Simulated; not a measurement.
# NbP2: structure and electronic properties, part 3 of 3

The task, for NbP2: relax cell and atoms, see whether it has a gap, which orbitals make up the states near it and how charge is shared and compare with the cell as listed.

DFT PBE, scalar-relativistic, plane waves, PAW. Earlier steps stand in the parts before.

**4. Static run: bands, density of states and charges**

input.yaml reads:

```yaml
crystal:
  lattice:
    - [4.4454187526, -1.6416799459, 0.0062518995]
    - [4.4454187526, 1.6416799459, 0.0062518995]
    - [-3.6740993836, 0.0, 6.6151219809]
  atoms:
    - { symbol: Nb, position: [0.8404092305, 0.8404092305, 0.7996352434] }
    - { symbol: Nb, position: [0.1595907695, 0.1595907695, 0.2003647566] }
    - { symbol: P, position: [0.5968822518, 0.5968822518, 0.899796165] }
    - { symbol: P, position: [0.4031177482, 0.4031177482, 0.100203835] }
    - { symbol: P, position: [0.1339083508, 0.1339083508, 0.5259732095] }
    - { symbol: P, position: [0.8660916492, 0.8660916492, 0.4740267905] }
basis:
  ecutwfc: 420
kpoints:
  mp_grid: { grid: [12, 12, 6] }
  band_path:
    path:
      - [[0.0, 0.0, 0.0], [-0.29454309, 0.29454309, 0.0]]
      - [[-0.70545691, -0.29454309, 0.0], [-0.5, -0.5, 0.0], [0.0, 0.0, 0.0], [-0.5, -0.5, 0.5], [-0.73080413, -0.26919587, 0.5]]
      - [[-0.26919587, 0.26919587, 0.5], [0.0, 0.0, 0.5], [0.0, 0.0, 0.0]]
      - [[-0.5, 0.0, 0.5], [0.0, 0.0, 0.0], [-0.5, 0.0, 0.0]]
    npoints: 14
hamiltonian:
  xc: pbe
scf:
  occupations: { method: gaussian, width: 0.1 }
  n_extra_bands: 15
output:
  forces: true
  stress: true
  eigenvalues: true
  populations: true
  dos: { projected: true, de: 0.02, nscf_kmesh: { grid: [18, 18, 9] } }
  bader: true
  write_density: true
  write_potential: true
  elf: true
  volumetric_format: npy
```

Command:

```
> dft run input.yaml --threads 1 --pin off --max-ram 2560MiB --backend cpu --events-out ev --progress --plain --runs-dir out
```

The log of the run:

```text
Warning: RAYON_NUM_THREADS=1 ignored (pool sized by the plan → 1); use --threads N
scf.n_extra_bands = 15 over 23 filled bands (N_el = 46.0): the run solves 38 bands
Engine: dft, x86_64-unknown-linux-gnu
Pseudopotentials: kind: paw
Pseudopotential: Nb, paw, valence charge 13, recommended cutoff 420 eV (normal), Nb.paw
Pseudopotential: P, paw, valence charge 5, recommended cutoff 420 eV (normal), P.paw
Functional definition: PBE
  parameter kappa = 0.804
  parameter beta = 0.06672455060314922
  exchange = pbe_x(kappa = kappa, mu = beta*pi^2/3)
  correlation = pbe_c(beta = beta)
Crystal: 6 atoms, lattice volume = 96.629 Å³
Basis set: ecut = 420 eV, 1891 PW (Γ), exchange–correlation on 64×64×108 points (8 copies of the dense FFT grid, shifted against one another)
Bands: 38, of which v1, the nominal top of the filled ones, is band 23 counted from 1 (22 counted from 0)
Symmetry: 4 space group operations
Space group: C2/m (ITA 12), of the structure as read, at distance tolerance 4.6e-5 Å
k-points: 242 of 864
Non-local potential: Nb, projectors of the file, l = 0: 3, l = 1: 2, l = 2: 2, l = 3: 1
Non-local potential: P, projectors of the file, l = 0: 2, l = 1: 2, l = 2: 2
PAW form: soft (Blöchl's): semilocal exchange-correlation on the pseudo side does not see the compensation charge
PAW one-centre angular grid: Nb, 590 points (default); XC on 64 Gauss nodes
PAW one-centre angular grid: P, 110 points (default); XC on 64 Gauss nodes
Initial density: superposition of atomic densities (neutral atoms: chi_scale 0, normalization atom), corrected by the library's trained network
Initial wavefunctions: pseudopotential atomic-orbital guess
Functional: x = pbe(κ = 0.804, μ = 0.2195149727645171), c = pbe(β = 0.06672455060314922)
SCF iter   1: F=—  HF=-12131.636090 eV  |F-HF|=—  |Δ(HF+E_count)|=         —  Δρ=5.55e-3  dr2=2.11e-2  ethr=1.77e-3  ⟨swp⟩=6.3  Hψ=45888  notcnv=0  defer=455
preconditioner: auto → Kerker (q_TF=auto, 2.411 Å⁻¹)  [metal: Δε(μ)=0.008 eV  Ē_g=9.506 eV  σ=0.100 eV  W_gap=0.05  n_scr=20 (ndim 8)  ℏωp=20.7 eV  f_vac=0.000  D(μ)=0.32/eV (n_scr^D=0)]
SCF iter   2: F=—  HF=-12131.639882 eV  |F-HF|=—  |Δ(HF+E_count)|=   3.79e-3  Δρ=3.21e-3  dr2=8.81e-3  ethr=4.59e-5  ⟨swp⟩=1.0  Hψ=11132  notcnv=0  defer=568
SCF iter   3: F=—  HF=-12131.641330 eV  |F-HF|=—  |Δ(HF+E_count)|=   1.45e-3  Δρ=3.47e-4  dr2=2.98e-4  ethr=1.92e-5  ⟨swp⟩=2.5  Hψ=10159  notcnv=0  defer=568
SCF iter   4: F=—  HF=-12131.641304 eV  |F-HF|=—  |Δ(HF+E_count)|=   2.65e-5  Δρ=1.14e-4  dr2=3.60e-5  ethr=6.48e-7  ⟨swp⟩=2.0  Hψ=9454  notcnv=0  defer=568
SCF iter   5: F=—  HF=-12131.641296 eV  |F-HF|=—  |Δ(HF+E_count)|=   7.02e-6  Δρ=3.05e-5  dr2=1.19e-6  ethr=7.82e-8  ⟨swp⟩=2.1  Hψ=9078  notcnv=0  defer=568
SCF iter   6: F=-12131.641296 eV  HF=-12131.641297 eV  |F-HF|=3.69e-8  |Δ(HF+E_count)|=   2.39e-9  Δρ=7.57e-6  dr2=8.90e-8  ethr=2.17e-10  ⟨swp⟩=13.0  Hψ=65870  notcnv=0
SCF 1 converged in 6 iterations: F = -12131.641296 eV  dr2 = 8.90e-8
NSCF: frozen V_eff on 130 k-points
NSCF: frozen V_eff on 775 k-points
SCF converged after 6 iterations
Free energy (F): -12131.641296 eV
Harris-Foulkes:  -12131.641297 eV  (|F-HF|=3.69e-8)
Internal energy: -12131.639688 eV  (E = F + TS)
E sigma→0 (E₀):  -12131.640492 eV
Entropy (-TS):   -0.001609 eV (-0.268 meV/atom)
Fermi energy:    12.850432 eV
--- Per-component energies (eV) ---
  E_band       = -146.270649
  E_kinetic    = 1074.704751
  E_local      = -2139.191766  (includes V_loc(G=0)·N_el)
  E_nonlocal   = 371.008041
  E_hartree    = 732.654817
  E_xc         = -600.822052
  E_vxc        = -674.267788  (∫ρ·V_xc dr)
  E_paw        = -8423.180022  (= ΣΔE_a)
  E_vpaw       = -243.827488  (= ΣTr[D̂ρ^β])
  E_aug_tail   = 0.000027  (compensation charges beyond the density's cutoff)
  E_ewald      = -3146.813484
  E_smearing   = -0.001609  (= −TS)
  E_closure    = -0.000000  (closes the sum)
  Σ components = -12131.641296   (vs F -12131.641296, Δ=0.00e0)
--- Forces (eV/Å), atoms counted from 1 ---
  atom   1  Nb    -0.00133708    -0.00000000    -0.00369643
  atom   2  Nb     0.00133708     0.00000000     0.00369643
  atom   3  P      0.00196796    -0.00000000     0.00101776
  atom   4  P     -0.00196796     0.00000000    -0.00101776
  atom   5  P      0.00192951    -0.00000000     0.00161254
  atom   6  P     -0.00192951     0.00000000    -0.00161254
  max |Σ_I F_I| component: 4.34e-19 eV/Å
--- Stress (GPa, compression-positive) ---
        0.005471      -0.000000       0.002657
       -0.000000      -0.007794      -0.000000
        0.002657      -0.000000      -0.012206
  P = ⅓ Tr σ = -0.0048 GPa (-0.048 kbar)
--- Band table (eV; the first three rows and the last of 242) ---
  k-point 0: bands = ["-41.9547", "-41.9197", "-18.2609", "-18.0941", "-18.0549", "-17.9554", "-17.9188", "-17.8834", "-0.7063", "1.2815", "3.3349", "5.2494", "6.6349", "7.7666", "7.8196", "10.2983", "10.6838", "10.7886", "10.8668", "10.9586", "11.7075", "11.9641", "12.5647", "13.5531", "14.1569", "14.4536", "15.5534", "16.4486", "16.6731", "17.2212", "17.7283", "18.1736", "18.2526", "18.2618", "19.2851", "19.7661", "20.0381", "20.5957"]
  k-point 1: bands = ["-41.9545", "-41.9199", "-18.2565", "-18.0963", "-18.0546", "-17.9558", "-17.9184", "-17.8863", "-0.6251", "1.0794", "3.4504", "5.2491", "6.6895", "7.7825", "7.9658", "10.1919", "10.3560", "10.6155", "11.0384", "11.0553", "11.8730", "11.9137", "12.3718", "13.8373", "14.1113", "14.3443", "15.5926", "16.5118", "16.5484", "17.2179", "17.6433", "17.9743", "18.4594", "18.4884", "19.1399", "19.5872", "20.2246", "21.0555"]
  k-point 2: bands = ["-41.9543", "-41.9201", "-18.2470", "-18.1012", "-18.0538", "-17.9567", "-17.9175", "-17.8921", "-0.4042", "0.6598", "3.6277", "5.2439", "6.9071", "7.7350", "8.3040", "9.5575", "10.4345", "10.5777", "10.9669", "11.0278", "11.7676", "12.1228", "12.3004", "13.3801", "14.5097", "14.8112", "15.6110", "16.1697", "16.2055", "17.1429", "17.7396", "17.8222", "18.7412", "18.7832", "19.1822", "19.4881", "20.6129", "21.5239"]
  k-point 241: bands = ["-41.9540", "-41.9199", "-18.2585", "-18.1221", "-18.0532", "-17.9575", "-17.9182", "-17.8860", "0.8805", "1.3028", "2.1615", "2.8336", "7.2724", "7.2728", "10.4127", "10.7086", "10.9019", "10.9170", "11.0051", "11.7038", "12.0059", "12.1530", "12.9225", "13.3776", "14.2022", "14.3708", "14.9499", "15.9229", "15.9730", "15.9926", "16.5865", "17.4226", "17.5894", "18.0751", "18.8159", "19.1163", "21.1957", "21.7002"]
--- Löwdin populations: 6 sites ---
  site symbol       q [e]
     0     Nb     12.8635
     1     Nb     12.8635
     2      P      5.0122
     3      P      5.0122
     4      P      4.9392
     5      P      4.9392
  spilling = 0.008048 (of n_electrons = 46.000000)
--- Bader charges: 6 sites ---
  site symbol  charge [e]  shift [e]
     0     Nb      1.3426     0.0015
     1     Nb      1.3426     0.0015
     2      P     -0.8317     0.0008
     3      P     -0.8317     0.0008
     4      P     -0.5109     0.0006
     5      P     -0.5109     0.0006
  estimated error of the sums over rays = 8.4e-4 e
```

It took 4.8 min on 1 thread of Intel Xeon at 2.70GHz, shared host; peak memory 1.6 GiB.

Per atom:

```
atom  Löwdin electrons  Bader charge (e)  Bader volume (Å³)
 Nb1             12.86             +1.34               12.8
 Nb2             12.86             +1.34               12.8
  P3              5.01             -0.83               17.9
  P4              5.01             -0.83               17.9
  P5              4.94             -0.51               17.6
  P6              4.94             -0.51               17.6
```

The Löwdin counts miss 0.37 of the 46 electrons, which the atomic orbitals do not span, so they are no charges.

From bands.tsv, the levels nearest the Fermi level at the path's corners, in eV from the Fermi level:

| point | band 20 | band 21 | band 22 | band 23 | band 24 | band 25 | band 26 | band 27 |
| --- | --- | --- | --- | --- | --- | --- | --- | --- |
| Γ | -1.89 | -1.14 | -0.89 | -0.29 | 0.70 | 1.31 | 1.60 | 2.70 |
| C | -1.94 | -1.83 | -1.52 | -1.19 | 0.93 | 1.25 | 1.82 | 2.35 |
| C2 | -1.94 | -1.83 | -1.52 | -1.19 | 0.93 | 1.25 | 1.82 | 2.35 |
| Y2 | -1.14 | -0.99 | -0.16 | -0.13 | 0.57 | 0.77 | 2.31 | 2.42 |
| Γ | -1.89 | -1.14 | -0.89 | -0.29 | 0.70 | 1.31 | 1.60 | 2.70 |
| M2 | -1.15 | -0.84 | -0.70 | 0.07 | 0.53 | 1.35 | 1.52 | 2.10 |
| D | -2.35 | -2.23 | -1.58 | -1.09 | 0.97 | 1.83 | 1.94 | 2.88 |
| D2 | -2.35 | -2.23 | -1.58 | -1.09 | 0.97 | 1.83 | 1.94 | 2.88 |
| A | -1.91 | -1.35 | -0.44 | -0.20 | -0.15 | 2.16 | 2.44 | 2.62 |
| Γ | -1.89 | -1.14 | -0.89 | -0.29 | 0.70 | 1.31 | 1.60 | 2.70 |
| L2 | -1.83 | -1.74 | -1.55 | -0.83 | 0.63 | 1.40 | 2.23 | 2.91 |
| Γ | -1.89 | -1.14 | -0.89 | -0.29 | 0.70 | 1.31 | 1.60 | 2.70 |
| V2 | -2.30 | -2.09 | -1.54 | -0.97 | 1.65 | 2.27 | 2.43 | 2.81 |

Counts of states by energy window (eV from the Fermi level), total and by projection:

```
from  to  total  Nb 4d  P 3s  P 3p
  -8  -7   0.28   0.05  0.19  0.03
  -7  -6   0.21   0.04  0.00  0.14
  -6  -5   2.89   0.64  0.11  1.97
  -5  -4   2.64   0.59  0.19  1.73
  -4  -3   3.35   0.98  0.20  2.00
  -3  -2   5.12   2.00  0.18  2.74
  -2  -1   5.78   2.46  0.10  2.98
  -1   0   2.00   0.93  0.03  0.97
   0   1   1.75   1.19  0.08  0.39
   1   2   2.97   1.61  0.26  0.89
   2   3   3.90   2.07  0.49  1.04
   3   4   4.61   2.36  0.34  1.52
   4   5   4.18   1.61  0.17  1.90
   5   6   3.84   1.11  0.11  1.83
```

A further 24 or so states lie below the table's range.

Axes a, b and c in the maps are those of this run's conventional cell (a, b, c = 8.891, 3.283, 7.567 Å).

Density in a lattice plane of the grid's cell (edges 8.89 and 7.57 Å, at 0.000 of the third edge), which holds Nb and P.

Ten even steps from '0' (0.06 e/Å³) to '9' (5.09 e/Å³):
```
000000000000010011000110
000000000000100010014641
000000000000110110169961
000000000000010000399930
000000000000000000477300
000001000000000000121000
000111000000000000000110
111001000000000000001111
110001000000000000010001
111110000000000000010011
001100000000000000011100
000012100000000000010000
000377400000000000000000
003999300001000000000000
016996101101100000000000
014641001000100000000000
001100011001000000000000
000000001110001110000000
```
Columns run along the first of these edges and rows up along the second, over one cell in 24 and 18 even steps from the bottom left corner. Atoms in the plane (fractional): Nb at (0.84, 0.80), Nb at (0.16, 0.20), P at (0.60, 0.90), P at (0.40, 0.10), P at (0.13, 0.53), P at (0.87, 0.47).

ELF in the same plane.

Values, 10 rows by 12 columns:
```
0.19 0.29 0.08 0.32 0.67 0.33 0.69 0.02 0.73 0.41 0.58 0.68
0.11 0.08 0.06 0.24 0.29 0.57 0.83 0.75 0.78 0.58 0.18 0.69
0.24 0.10 0.61 0.74 0.30 0.29 0.39 0.38 0.14 0.62 0.65 0.29
0.63 0.64 0.44 0.71 0.12 0.05 0.03 0.15 0.29 0.15 0.75 0.88
0.90 0.18 0.19 0.44 0.17 0.15 0.05 0.15 0.17 0.44 0.19 0.18
0.63 0.88 0.75 0.15 0.29 0.15 0.03 0.05 0.12 0.71 0.44 0.64
0.24 0.29 0.65 0.62 0.14 0.38 0.39 0.29 0.30 0.74 0.61 0.10
0.11 0.69 0.18 0.58 0.78 0.75 0.83 0.57 0.29 0.24 0.06 0.08
0.19 0.68 0.58 0.41 0.73 0.02 0.69 0.33 0.67 0.32 0.08 0.29
0.27 0.20 0.13 0.45 0.73 0.72 0.26 0.72 0.73 0.45 0.13 0.20
```
Columns run along the first of these edges and rows up along the second, over one cell in 12 and 10 even steps from the bottom left corner. Atoms in the plane (fractional): Nb at (0.84, 0.80), Nb at (0.16, 0.20), P at (0.60, 0.90), P at (0.40, 0.10), P at (0.13, 0.53), P at (0.87, 0.47).

Both are smooth fields of the valence electrons: close to the nuclei they are not physical.

The highest ELF values outside the cores: 0.93 on the P–Nb line, 0.9 Å from P; 0.93 in the shell around P, 0.7 Å from P; 0.90 on the P–P line, 1.1 Å from P.

**5. Back to the database's cell**

input.yaml reads:

```yaml
crystal:
  lattice:
    - [4.4440017392, -1.6518649596, 0.0]
    - [4.4440017392, 1.6518649596, 0.0]
    - [-3.6822424675, 0.0, 6.6228937678]
  atoms:
    - { symbol: Nb, position: [0.84014981, 0.84014981, 0.79883344] }
    - { symbol: Nb, position: [0.15985019, 0.15985019, 0.20116656] }
    - { symbol: P, position: [0.59729157, 0.59729157, 0.90151873] }
    - { symbol: P, position: [0.40270843, 0.40270843, 0.09848127] }
    - { symbol: P, position: [0.13267672, 0.13267672, 0.52639047] }
    - { symbol: P, position: [0.86732328, 0.86732328, 0.47360953] }
basis:
  ecutwfc: 420
kpoints:
  mp_grid: { grid: [12, 12, 6] }
hamiltonian:
  xc: pbe
scf:
  occupations: { method: gaussian, width: 0.1 }
output:
  forces: true
  stress: true
  eigenvalues: true
  populations: true
```

Command:

```
> dft run input.yaml --threads 1 --pin off --max-ram 2560MiB --backend cpu --events-out ev --progress --plain --runs-dir out
```

The log of the run (excerpt; [...] marks lines left out):

```text
[...]
SCF converged after 6 iterations
Free energy (F): -12131.634471 eV
[...]
E sigma→0 (E₀):  -12131.633755 eV
Entropy (-TS):   -0.001433 eV (-0.239 meV/atom)
Fermi energy:    12.731269 eV
[...]
--- Forces (eV/Å), atoms counted from 1 ---
  atom   1  Nb    -0.00482508     0.00000000     0.05300382
  atom   2  Nb     0.00482508     0.00000000    -0.05300382
  atom   3  P      0.02930099     0.00000000    -0.04014534
[...]
        0.122480       0.000000       0.232104
        0.000000      -1.565442       0.000000
        0.232104       0.000000      -0.727429
  P = ⅓ Tr σ = -0.7235 GPa (-7.235 kbar)
--- Band table (eV; the first three rows and the last of 242) ---
[...]
--- Löwdin populations: 6 sites ---
  site symbol       q [e]
     0     Nb     12.8546
     1     Nb     12.8546
     2      P      5.0149
     3      P      5.0149
     4      P      4.9452
     5      P      4.9452
  spilling = 0.008055 (of n_electrons = 46.000000)
```

Wall time 54 s (1 thread of Intel Xeon at 2.70GHz, shared host); peak memory 0.73 GiB.

By site:

```
atom  Löwdin electrons
 Nb1             12.85
 Nb2             12.85
  P3              5.01
  P4              5.01
  P5              4.95
  P6              4.95
```

The Löwdin counts miss 0.37 of the 46 electrons, which the atomic orbitals do not span, so they are no charges.

**6. Changing settings: hubbard.sites [{species: Nb, l: d, u_eff: 1.0}], hubbard.double_counting fll**

input.yaml, as its differences from that of step 5:

```diff
@@ -18,2 +18,3 @@
   xc: pbe
+  hubbard: { sites: [{ species: Nb, l: d, u_eff: 1.0 }], double_counting: fll }
 scf:
@@ -22,4 +23,3 @@
   forces: true
+  eigenvalues: true
   stress: true
-  eigenvalues: true
-  populations: true
```

Command:

```
> dft run input.yaml --threads 1 --pin off --max-ram 2560MiB --backend cpu --events-out ev --progress --plain --runs-dir out
```

The log of the run (excerpt; [...] marks lines left out):

```text
Warning: RAYON_NUM_THREADS=1 ignored (pool sized by the plan → 1); use --threads N
Nb: projections on atomic orbitals take those of the free atom [Ar 3d10] 4s2 4p6 4d4 5s1, of charge +0.00 (hamiltonian.pseudopotentials.projection_atoms); the dataset's partial waves leave at most 4.9e-6 of an orbital's norm unspanned inside its sphere
[...]
  atom   3  P      0.04211164     0.00000000    -0.04586808
  atom   4  P     -0.04211164     0.00000000     0.04586808
  atom   5  P      0.21350385     0.00000000     0.00112121
  atom   6  P     -0.21350385     0.00000000    -0.00112121
[...]
--- Stress (GPa, compression-positive) ---
        0.421093       0.000000       0.100159
        0.000000      -1.218069       0.000000
        0.100159       0.000000      -0.460011
  P = ⅓ Tr σ = -0.4190 GPa (-4.190 kbar)
--- Band table (eV; the first three rows and the last of 242) ---
[...]
Occupation matrices written to <dir>
```

Run time: 79 s. Hardware: 1 thread of Intel Xeon at 2.70GHz, shared host; peak memory 1.3 GiB.

```
    run     ending                                          energy change  pressure (GPa)  gap (eV)  force (eV/Å)  cycles  time
 step 5  converged                                                      0            -0.7      0.00          0.23       6  54 s
variant  converged  +407.3 meV/atom (U changed: no physical gain or loss)            -0.4      0.00          0.21       8  79 s
```

Changing the Hubbard U moves the energy by +407.3 meV/atom, and the pressure goes from -0.7 to -0.4 GPa. The U term adds an energy of its own, so the shift says nothing about which run is better. Cost: 8 SCF cycles against 6, 79 s against 54 s.

**7. Atoms relaxed in the listed cell**

input.yaml, as its differences from that of step 5:

```diff
@@ -24,2 +24,5 @@
   eigenvalues: true
-  populations: true
+relax:
+  adjacent_minimum: "off"
+  f_tol: 0.01
+  max_steps: 40
```

Command:

```
> dft run input.yaml --threads 1 --pin off --max-ram 2560MiB --backend cpu --events-out ev --progress --plain --runs-dir out
```

The log of the run (excerpt; [...] marks lines left out):

```text
Warning: output.stress: scf.convergence.dr2_threshold = 1e-7 eV (the SCF's general default) is looser than the 6e-10 eV advised for a printed stress (1e-10 eV for each atom of the cell: 6). What an SCF threshold leaves in a stress goes as its square root, and in the free energy as the [...]
Warning: RAYON_NUM_THREADS=1 ignored (pool sized by the plan → 1); use --threads N
[...]
Pseudopotentials: kind: paw
Pseudopotential: Nb, paw, valence charge 13, recommended cutoff 420 eV (normal), Nb.paw
Pseudopotential: P, paw, valence charge 5, recommended cutoff 420 eV (normal), P.paw
[...]
--- Relaxed structure (5 steps of the walk, 5 accepted, 0 SCFs on fresh bases) ---
  F+E_penalty+E_count = -12131.63812381 eV   max|allowed force component| = 1.693e-3 eV/Å
  atoms:
    - { symbol: Nb, position: [0.8403307325180565, 0.8403307325180565, 0.7996543337296915] }
    - { symbol: Nb, position: [0.1596692674819435, 0.1596692674819435, 0.20034566627030848] }
    - { symbol: P, position: [0.5967610584517229, 0.5967610584517229, 0.9001513034259228] }
    - { symbol: P, position: [0.403238941548277, 0.403238941548277, 0.09984869657407724] }
    - { symbol: P, position: [0.13405073064327616, 0.13405073064327616, 0.5260422940100243] }
    - { symbol: P, position: [0.8659492693567238, 0.8659492693567238, 0.4739577059899757] }
```

Run time: 4.6 min. Hardware: 1 thread of Intel Xeon at 2.70GHz, shared host; peak memory 0.77 GiB.

Step by step:

| step | E - E(step 1) (eV/cell) | largest force component (eV/Å) |
| --- | --- | --- |
| 1 | 0.0000 | 0.2253 |
| 2 | -0.0024 | 0.1459 |
| 3 | -0.0035 | 0.0332 |
| 4 | -0.0035 | 0.0251 |
| 5 | -0.0037 | 0.0017 |

Step 1 is the start.

**8. What came out**

The summary covers parts 1 to 3. Changes of volume or cell count from the first structure of part 1.

| quantity | value |
| --- | --- |
| relaxed cell (conventional) | a = 8.891 Å, b = 3.283 Å, c = 7.567 Å, α = 90.00°, β = 118.97°, γ = 90.00° |
| space group (0.01 Å) | C2/m (No. 12) |
| volume | 16.10 Å³/atom |
| formation energy (elements from runs with the same settings, not shown) | -0.73 eV/atom |
| gap | none (metal) |
| states at the Fermi level | 0.15 per eV per cell |
| Bader charges | Nb +1.34, P -0.83 to -0.51 e |
| listed cell | 1.1 meV/atom above the relaxed cell, -0.7 GPa, gap none (metal) |
| listed cell, atoms relaxed | 0.5 meV/atom above the relaxed cell, -0.8 GPa, gap none (metal) |
| step 6, run with hubbard.sites [{species: Nb, l: d, u_eff: 1.0}], hubbard.double_counting fll (against step 5) | +407.3 meV/atom; the pressure goes from -0.7 to -0.4 GPa |

The relaxed volume is 0.6 % smaller than at the start. There is no gap at this level. Of the projected weight within 0.25 eV of the Fermi level, the largest part is Nb 4d (60 %) and P 3p (38 %). Bader charges reach 1.3 e, so charge transfer in this metal is strong. Held at the listed cell, the crystal is under -0.8 GPa and lies 0.5 meV/atom higher.
